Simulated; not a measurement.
CaB2: the effect of target pressure

CaB2:

```xyz
3
Lattice="3.2264 0.0000 0.0000 -1.6132 2.7942 0.0000 0.0000 0.0000 4.0674" Properties=species:S:1:pos:R:3 pbc="T T T"
Ca    0.0000    0.0000    0.0000
B     1.6132    0.9314    2.0337
B     0.0000    1.8628    2.0337
```

The cell comes from a database or a generator and needn't be the stable form of this composition.

Alike in all runs:

| Quantity | Value |
| --- | --- |
| Program | unnamed code |
| Task | relaxation of cell and atoms |
| Functional | LDA |
| Potentials or basis | built-in PAW |
| Cutoff | 420 eV (not typed: the program's choice for these potentials) |
| k mesh | 9 × 9 × 7 |
| Occupations | fermi-dirac, width 0.05 eV |
| Spin | no spin polarisation |

Each run relaxes the cell or the atoms first.

Q: One run gave: relaxed volume 11.15 Å³/atom. Which target pressure did it use?
A. 5 GPa
B. 30 GPa
C. 2 GPa
D. 0 GPa
E. 20 GPa

A: A.

```csv
target pressure,target pressure,relaxed volume (Å³/atom)
0 GPa,-,11.54
2 GPa,2 GPa,11.37
5 GPa,5 GPa,11.15
10 GPa,10 GPa,10.81
20 GPa,20 GPa,10.24
30 GPa,30 GPa,9.79
```

Caveats: the plane-wave basis is chosen anew once the cell has moved, so the energies of steps on either side of that aren't comparable; the PAW data sets come from PBE, with cores solved anew for the run's functional, which leaves a small shift of forces and pressure; the volume moved by over 15 % (some runs).

Timing: 6 timed runs behind this (LDA cell relaxation; inputs of 3 atoms) took 4.7 to 7.3 s of wall time each (median 6.1 s), on 2 threads of Arm Neoverse V1. Launch command: `dft run input.yaml --threads 2 --pin off --max-ram 5632MiB --backend cpu --events-out ev --progress --plain --runs-dir out`. The hosts were shared, and the program was a development build.
